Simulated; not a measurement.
CsH under changes of volume

One of the cells (32.401 Å³/atom); the others are scaled copies at fixed shape and fractional positions:

```
Cs H
1.0
     0.00000    3.18800    3.18800
     3.18800    0.00000    3.18800
     3.18800    3.18800    0.00000
Cs H
1 1
Direct
  0.00000 0.00000 0.00000
  0.50000 0.50000 0.50000
```

| Property | Result |
| --- | --- |
| Program | unnamed code |
| Functional | PBE |
| Potentials or basis | all-electron LAPW, scalar-relativistic |
| Cutoff | 109 eV (chosen from the basis error) |
| Basis error allowed | 0.0005 eV/atom |
| k mesh | 7 × 7 × 7 |
| Occupations | fermi-dirac, width 0.05 eV |
| Spin | no spin polarisation |

```tsv
volume (Å³/atom)	energy over the lowest point (meV/atom)	pressure (GPa)	gap on the mesh (eV)
30.457	?	?	?
31.105	4.52	0.7	2.53
31.753	2.15	0.5	2.55
32.401	0.67	0.3	2.57
33.049	0.00	0.1	2.59
33.697	0.07	-0.1	2.60
34.345	0.81	-0.3	2.62
```

Task: What does the run at 30.457 Å³/atom give?

Result: Energy over the lowest point 7.87 meV/atom; pressure 1.0 GPa; gap on the mesh 2.51 eV.

Worked out: A Birch-Murnaghan fit of order 3 (a polynomial in V^(-2/3)) to the other rows has its minimum at 33.31 Å³/atom with B0 = V·E''(V) = 9.0 GPa and B' = 3.8. It gives 7.87 meV/atom at 30.457 Å³/atom, against the run's 7.87, and -dE/dV = 1.0 GPa, against 1.0. 

Energies are extrapolated to zero smearing.

Caveats: spin-orbit coupling is left out, which moves the levels of the heavy elements; an odd mesh through Γ misses points on the zone boundary, where band edges often lie.

The runs don't all hold the same shells in valence.

Run times: 7 timed runs behind this (PBE single point; inputs of 2 atoms) took 2.1 to 2.8 s of wall time each (median 2.5 s), on one thread of Intel Xeon Platinum 8488C (Sapphire Rapids). Launch command: `dft run input.yaml --threads 1 --pin off --max-ram 3072MiB --backend cpu --events-out ev --progress --plain --runs-dir out`. The hosts were shared with other jobs. The program was a development build.
